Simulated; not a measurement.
## Molecular dynamics of Sr8Li3Os4O24, charge -1

input.yaml

```yaml
accuracy: low
crystal:
  lattice:
    - [8.090169, 0.0, 0.0]
    - [0.0, 8.090169, 0.0]
    - [0.0, 0.0, 8.090169]
  atoms:
    - { symbol: Li, position: [0.5, 0.5, 0.5] }
    - { symbol: Sr, position: [0.25, 0.25, 0.25] }
    - { symbol: Sr, position: [0.75, 0.75, 0.75] }
    - { symbol: Os, position: [0.0, 0.0, 0.0] }
    - { symbol: O, position: [0.23989, 0.5, 0.5] }
    - { symbol: O, position: [0.76011, 0.5, 0.5] }
    - { symbol: O, position: [0.5, 0.23989, 0.5] }
    - { symbol: O, position: [0.5, 0.76011, 0.5] }
    - { symbol: O, position: [0.5, 0.5, 0.23989] }
    - { symbol: O, position: [0.5, 0.5, 0.76011] }
    - { symbol: Li, position: [0.0, 0.0, 0.5] }
    - { symbol: Sr, position: [0.75, 0.75, 0.25] }
    - { symbol: Sr, position: [0.25, 0.25, 0.75] }
    - { symbol: Os, position: [0.5, 0.5, 0.0] }
    - { symbol: O, position: [0.73989, 0.0, 0.5] }
    - { symbol: O, position: [0.26011, 0.0, 0.5] }
    - { symbol: O, position: [0.0, 0.73989, 0.5] }
    - { symbol: O, position: [0.0, 0.26011, 0.5] }
    - { symbol: O, position: [0.0, 0.0, 0.23989] }
    - { symbol: O, position: [0.0, 0.0, 0.76011] }
    - { symbol: Li, position: [0.0, 0.5, 0.0] }
    - { symbol: Sr, position: [0.75, 0.25, 0.75] }
    - { symbol: Sr, position: [0.25, 0.75, 0.25] }
    - { symbol: Os, position: [0.5, 0.0, 0.5] }
    - { symbol: O, position: [0.73989, 0.5, 0.0] }
    - { symbol: O, position: [0.26011, 0.5, 0.0] }
    - { symbol: O, position: [0.0, 0.23989, 0.0] }
    - { symbol: O, position: [0.0, 0.76011, 0.0] }
    - { symbol: O, position: [0.0, 0.5, 0.73989] }
    - { symbol: O, position: [0.0, 0.5, 0.26011] }
    - { symbol: Sr, position: [0.25, 0.75, 0.75] }
    - { symbol: Sr, position: [0.75, 0.25, 0.25] }
    - { symbol: Os, position: [0.0, 0.5, 0.5] }
    - { symbol: O, position: [0.23989, 0.0, 0.0] }
    - { symbol: O, position: [0.76011, 0.0, 0.0] }
    - { symbol: O, position: [0.5, 0.73989, 0.0] }
    - { symbol: O, position: [0.5, 0.26011, 0.0] }
    - { symbol: O, position: [0.5, 0.0, 0.73989] }
    - { symbol: O, position: [0.5, 0.0, 0.26011] }
total_charge: -1
basis:
  ecutwfc: 420.0
kpoints:
  mp_grid: { grid: [2, 2, 2] }
hamiltonian:
  xc: pbesol
scf:
  occupations: { method: fermi_dirac, width: 0.05 }
  lower_state_search: "off"
md:
  timestep: 1.5
  n_steps: 120
  ensemble: nve
  temperature: 1400.0
  initial_velocities: maxwell_boltzmann
  seed: 968064
```

Launched with:

```bash
$ dft run input.yaml --threads 4 --pin off --max-ram 10240MiB --backend cpu --events-out ev --progress --plain --runs-dir out
```

It starts from an unrelaxed structure (largest force component 2.26 eV/Å).

Output, in part (step lines):

```
md step     0: t =     0.00 fs  T =  1400.0 K  F+E_penalty+E_count = -87019.46987201 eV  E_kin = 6.876632 eV  conserved = -87012.59324007 eV  (10 SCF iters)
md step     1: t =     1.50 fs  T =  1374.8 K  F+E_penalty+E_count = -87019.34502096 eV  E_kin = 6.752805 eV  conserved = -87012.59221595 eV  (10 SCF iters)
md step     2: t =     3.00 fs  T =  1343.9 K  F+E_penalty+E_count = -87019.19268884 eV  E_kin = 6.600974 eV  conserved = -87012.59171512 eV  (10 SCF iters)
md step     3: t =     4.50 fs  T =  1309.0 K  F+E_penalty+E_count = -87019.02146668 eV  E_kin = 6.429750 eV  conserved = -87012.59171650 eV  (10 SCF iters)
md step     4: t =     6.00 fs  T =  1270.6 K  F+E_penalty+E_count = -87018.83287674 eV  E_kin = 6.240816 eV  conserved = -87012.59206039 eV  (10 SCF iters)
md step     5: t =     7.50 fs  T =  1227.9 K  F+E_penalty+E_count = -87018.62381378 eV  E_kin = 6.031359 eV  conserved = -87012.59245471 eV  (6 SCF iters)
md step     6: t =     9.00 fs  T =  1180.5 K  F+E_penalty+E_count = -87018.39094718 eV  E_kin = 5.798421 eV  conserved = -87012.59252594 eV  (5 SCF iters)
md step     7: t =    10.50 fs  T =  1128.8 K  F+E_penalty+E_count = -87018.13624961 eV  E_kin = 5.544306 eV  conserved = -87012.59194331 eV  (5 SCF iters)
[... lines left out ...]
md step   117: t =   175.50 fs  T =   903.0 K  F+E_penalty+E_count = -87017.02601962 eV  E_kin = 4.435623 eV  conserved = -87012.59039700 eV  (6 SCF iters)
md step   118: t =   177.00 fs  T =   865.5 K  F+E_penalty+E_count = -87016.84097806 eV  E_kin = 4.251339 eV  conserved = -87012.58963888 eV  (6 SCF iters)
md step   119: t =   178.50 fs  T =   832.2 K  F+E_penalty+E_count = -87016.67645949 eV  E_kin = 4.087571 eV  conserved = -87012.58888844 eV  (5 SCF iters)
```

The steps, from the saved trajectory:

```json
{"time (fs)": "0.0", "T (K)": "1400", "potential energy less start (eV)": "0.000", "conserved less start (meV/atom)": "0.00"}
{"time (fs)": "6.0", "T (K)": "1271", "potential energy less start (eV)": "0.637", "conserved less start (meV/atom)": "0.03"}
{"time (fs)": "12.0", "T (K)": "1075", "potential energy less start (eV)": "1.598", "conserved less start (meV/atom)": "0.07"}
{"time (fs)": "18.0", "T (K)": "940", "potential energy less start (eV)": "2.266", "conserved less start (meV/atom)": "0.15"}
{"time (fs)": "24.0", "T (K)": "988", "potential energy less start (eV)": "2.026", "conserved less start (meV/atom)": "0.02"}
{"time (fs)": "30.0", "T (K)": "1033", "potential energy less start (eV)": "1.805", "conserved less start (meV/atom)": "0.02"}
{"time (fs)": "36.0", "T (K)": "1013", "potential energy less start (eV)": "1.901", "conserved less start (meV/atom)": "0.02"}
{"time (fs)": "42.0", "T (K)": "925", "potential energy less start (eV)": "2.338", "conserved less start (meV/atom)": "0.07"}
{"time (fs)": "48.0", "T (K)": "847", "potential energy less start (eV)": "2.724", "conserved less start (meV/atom)": "0.13"}
{"time (fs)": "54.0", "T (K)": "874", "potential energy less start (eV)": "2.586", "conserved less start (meV/atom)": "0.08"}
{"time (fs)": "60.0", "T (K)": "914", "potential energy less start (eV)": "2.386", "conserved less start (meV/atom)": "-0.05"}
{"time (fs)": "66.0", "T (K)": "810", "potential energy less start (eV)": "2.902", "conserved less start (meV/atom)": "0.06"}
{"time (fs)": "72.0", "T (K)": "760", "potential energy less start (eV)": "3.148", "conserved less start (meV/atom)": "0.13"}
{"time (fs)": "78.0", "T (K)": "859", "potential energy less start (eV)": "2.653", "conserved less start (meV/atom)": "-0.07"}
{"time (fs)": "84.0", "T (K)": "795", "potential energy less start (eV)": "2.974", "conserved less start (meV/atom)": "0.00"}
{"time (fs)": "90.0", "T (K)": "643", "potential energy less start (eV)": "3.724", "conserved less start (meV/atom)": "0.19"}
{"time (fs)": "96.0", "T (K)": "704", "potential energy less start (eV)": "3.423", "conserved less start (meV/atom)": "0.16"}
{"time (fs)": "102.0", "T (K)": "928", "potential energy less start (eV)": "2.315", "conserved less start (meV/atom)": "-0.05"}
{"time (fs)": "108.0", "T (K)": "1007", "potential energy less start (eV)": "1.928", "conserved less start (meV/atom)": "-0.05"}
{"time (fs)": "114.0", "T (K)": "950", "potential energy less start (eV)": "2.214", "conserved less start (meV/atom)": "0.06"}
{"time (fs)": "120.0", "T (K)": "960", "potential energy less start (eV)": "2.164", "conserved less start (meV/atom)": "0.07"}
{"time (fs)": "126.0", "T (K)": "1027", "potential energy less start (eV)": "1.832", "conserved less start (meV/atom)": "-0.02"}
{"time (fs)": "132.0", "T (K)": "999", "potential energy less start (eV)": "1.974", "conserved less start (meV/atom)": "0.06"}
{"time (fs)": "138.0", "T (K)": "981", "potential energy less start (eV)": "2.064", "conserved less start (meV/atom)": "0.12"}
{"time (fs)": "144.0", "T (K)": "1054", "potential energy less start (eV)": "1.702", "conserved less start (meV/atom)": "0.02"}
{"time (fs)": "150.0", "T (K)": "1052", "potential energy less start (eV)": "1.706", "conserved less start (meV/atom)": "-0.05"}
{"time (fs)": "156.0", "T (K)": "934", "potential energy less start (eV)": "2.296", "conserved less start (meV/atom)": "0.16"}
{"time (fs)": "162.0", "T (K)": "1002", "potential energy less start (eV)": "1.958", "conserved less start (meV/atom)": "0.01"}
{"time (fs)": "168.0", "T (K)": "1063", "potential energy less start (eV)": "1.654", "conserved less start (meV/atom)": "-0.07"}
{"time (fs)": "174.0", "T (K)": "942", "potential energy less start (eV)": "2.249", "conserved less start (meV/atom)": "0.05"}
{"time (fs)": "180.0", "T (K)": "805", "potential energy less start (eV)": "2.926", "conserved less start (meV/atom)": "0.13"}
```

The run went to its last step. The conserved energy stayed within 0.21 meV per atom of its start (net change 0.13 meV per atom), so the integration is sound. A run of 0.18 ps of so small a system gives no equilibrium averages. Limits of this set-up: coarse k mesh, low accuracy level, charged cell in a uniform background, uncorrected.

Mean squared displacements from the first frame to the last, about the centre of mass: Li 0.10 Å², Sr 0.13 Å², Os 0.01 Å², O 0.23 Å².

Last frame:

```xyz
39
Lattice="8.0902 0.0000 0.0000 0.0000 8.0902 0.0000 0.0000 0.0000 8.0902" Properties=species:S:1:pos:R:3
Li 3.830 4.203 4.000
Sr 1.885 2.250 2.028
Sr 6.268 5.716 6.274
Os 0.014 0.041 -0.102
O 1.892 3.800 4.024
O 6.157 4.293 4.014
O 4.397 1.673 4.454
O 3.482 6.121 3.504
O 3.942 3.620 2.087
O 3.644 4.253 6.150
Li 0.351 0.011 4.217
Sr 5.689 6.216 2.034
Sr 2.508 2.135 6.184
Os 4.114 4.016 0.006
O 5.715 -0.644 4.303
O 2.010 0.734 3.632
O 0.302 5.982 3.903
O -0.224 2.249 4.049
O -0.159 0.087 1.809
O 0.060 0.129 5.995
Li 0.238 3.917 0.068
Sr 6.390 1.763 6.178
Sr 1.924 6.111 1.873
Os 3.939 -0.019 4.003
O 6.034 4.264 0.330
O 2.343 3.911 0.241
O -0.056 2.105 -0.051
O 0.319 6.254 -0.070
O 0.091 4.171 6.098
O 0.133 4.200 2.173
Sr 1.820 5.874 6.184
Sr 6.057 2.040 2.196
Os -0.018 4.084 3.970
O 1.763 0.475 0.024
O 6.265 -0.032 -0.190
O 4.066 5.833 0.011
O 4.599 2.279 -0.513
O 3.211 -0.424 5.774
O 4.073 0.387 2.189
```

The run took 29 min on 4 threads of Intel(R) Xeon(R) Processor @ 2.70GHz (shared host), peak memory 2.8 GiB.
